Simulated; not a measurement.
# MgPd (Pm-3m): cleavage or sliding curve

Aim: a cleavage or sliding curve, for MgPd (Pm-3m), run from a script.

Computed with an electronic-structure code, driven from Python. Level of theory: DFT r2SCAN, plane waves, PAW.

## Step 1: Starting point

Symmetry: Pm-3m, No. 221, cubic system. Conventional cell: a = 3.160 Å, b = 3.160 Å, c = 3.160 Å, α = 90.00°, β = 90.00°, γ = 90.00°. Around Mg (site symmetry m-3m) lie 8 Pd at 2.74 Å. Pd (site symmetry m-3m) has 8 Mg at 2.74 Å as nearest neighbours.

The script holds or builds the structure itself.

## Step 2: The script

cleave_mgpd.py reads:

```python
'''Pulling the layers of MgPd apart.'''

import warnings

import dft as az
import numpy as np

VECTORS = np.array([
    [3.16, 0.0, 0.0],
    [0.0, 3.16, 0.0],
    [0.0, 0.0, 3.16],
])
SITES = [
    ('Mg', (0.0, 0.0, 0.0)),
    ('Pd', (0.5, 0.5, 0.5)),
]


def build(cell):
    crystal = az.Crystal(lattice=az.Lattice.of(cell))
    for symbol, position in SITES:
        crystal = crystal.atom(symbol, position)
    return crystal

warnings.simplefilter('ignore', az.DeckWarning)

block = build(VECTORS).supercell(1, 1, 2).resolved()
cell0 = np.array(block.lattice.vectors)
xyz = np.array([site.position for site in block.sites]) @ cell0
normal = np.cross(cell0[0], cell0[1])
area = np.linalg.norm(normal)
normal *= np.sign(normal @ cell0[2]) / area
# the atoms stay where they are; only the third vector changes
energies = []
for amount in [0, 0.5, 1.0, 2.0, 4.0]:
    cell = cell0.copy()
    cell[2] += amount * normal
    moved = az.Crystal(lattice=az.Lattice.of(cell))
    for site, fraction in zip(block.sites, xyz @ np.linalg.inv(cell)):
        moved = moved.atom(site.symbol, fraction)
    base = moved.calculation()
    base = base.functional(az.Functional.R2SCAN)
    base = base.occupations('Gaussian', width=0.15)
    base = base.kpoints(5, 5, 3)
    energies.append(base.run().report['free_energy_ev'])
    print(f'gap {amount:4.2f} A: {(energies[-1] - energies[0]) / area * 16.02177:8.4f} J/m^2')
```

## Step 3: Launch

Run with:

```
$ python cleave_mgpd.py
```

Output:

```text
gap 0.00 A:   0.0000 J/m^2
gap 0.50 A:   0.4216 J/m^2
gap 1.00 A:   1.2465 J/m^2
gap 2.00 A:   2.5167 J/m^2
gap 4.00 A:   3.2330 J/m^2
```

Run time: 27 s. Hardware: 1 thread of Intel Xeon Platinum 8375C at 2.90GHz (Ice Lake), shared host; peak memory 0.54 GiB.

## Step 4: What the script built

Run 5 starts from these 4 atoms:

```xyz
4
Lattice="3.160 0.000 0.000 0.000 3.160 0.000 0.000 0.000 10.320" Properties=species:S:1:pos:R:3 pbc="T T T"
Mg    0.000    0.000    0.000
Pd    1.580    1.580    1.580
Mg    0.000    0.000    3.160
Pd    1.580    1.580    4.740
```

Lines on the test bed's own set-up are left out of the output.

## Step 5: What each run gave

One row for each of the 5 runs:

```tsv
run	space group	c (Å)	energy from run 1 (meV/atom)	SCF cycles	CPU time (s)
1	Pm-3m	6.320	0.00	7	2.8
2	P4mm	6.820	65.68	9	4.6
3	P4mm	7.320	194.21	9	4.4
4	P4mm	8.320	392.14	10	6.8
5	P4mm	10.320	503.74	9	6.6
```

Energies are free energies F = E - TS of the smeared occupations. 

## Step 6: Summary of results

```
                           quantity            value
highest energy per area in the scan       3.233 J/m²
                      runs compared                5
                    range of energy  503.74 meV/atom
                lowest point, c (Å)            6.320
```

The energy per area reaches 3.233 J/m², and is still rising at the last point. The blocks are rigid and only a cell or so thick: relaxation and thickness would change it. The lowest point is at the first value of the scan; the highest lies 503.7 meV/atom above it. What to keep in mind:
- No spin polarisation was allowed.
- The mesh is modest for a metal, so energies can be off by several to tens of meV an atom and pressures by half a GPa or more; differences at equal mesh fare better.
- The atoms are held rigidly, so these energies lie above those of relaxed faces or faults.
